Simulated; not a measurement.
# Ta in [Xe] 4f14 5d3 6s2: an all-electron calculation

Aim: the levels, the sizes of the orbitals and the parts of the energy of neutral tantalum.

Method: Dirac Kohn-Sham, LDA (Slater exchange, Perdew-Wang correlation), spin-unpolarised, spherical densities, finite nucleus; open shells fill j = l - 1/2 first. Code: a radial shooting solver on a logarithmic mesh, Libxc functionals.

## Step 1: What is computed

* element: tantalum (Z = 73)
* charge: 0
* electrons: 73
* configuration: [Xe] 4f14 5d3 6s2
* nuclear rms radius: 5.3507 fm

## Step 2: The run

The run's settings:

```text
Z 73
configuration [Xe] 4f14 5d3 6s2 6p0 7s0 5f0 6d0
relativity Dirac
functional lda,pw
spin unpolarised
j_filling energy
nucleus finite rms 5.3507 fm
c 137.035999084
```

What does the calculation give?

The runs gave:

```
                        quantity                   value
                    total energy     -15614.4005 hartree
exchange-correlation share of it                  1.97 %
                            −T/E                  1.1218
          highest occupied level        5d3/2, -3.937 eV
    most extended occupied level  6s1/2, <r> = 3.30 bohr
 radius at density 0.001 e/bohr³               4.88 bohr
    maxima of the radial density                       4
         ionisation energy, NIST         7.550 (exp.) eV
```

What this shows: The radial density shows 4 maxima for 6 occupied principal shells; where shells overlap, one shows as a shoulder or not at all. Relativity lifts −T/E to 1.122. Minus the highest eigenvalue, 3.937 eV, is 52 % of the tabulated ionisation energy (7.550 eV); the potential of a semilocal functional falls off too fast, so its top eigenvalue is too shallow. Spin polarisation and multiplet splitting are left out.

**Sources of the measured values.**

From NIST: ionisation energy of Ta 7.54957 eV.

Run time: the run behind this took 0.17 s of wall time on one thread (processor not recorded).
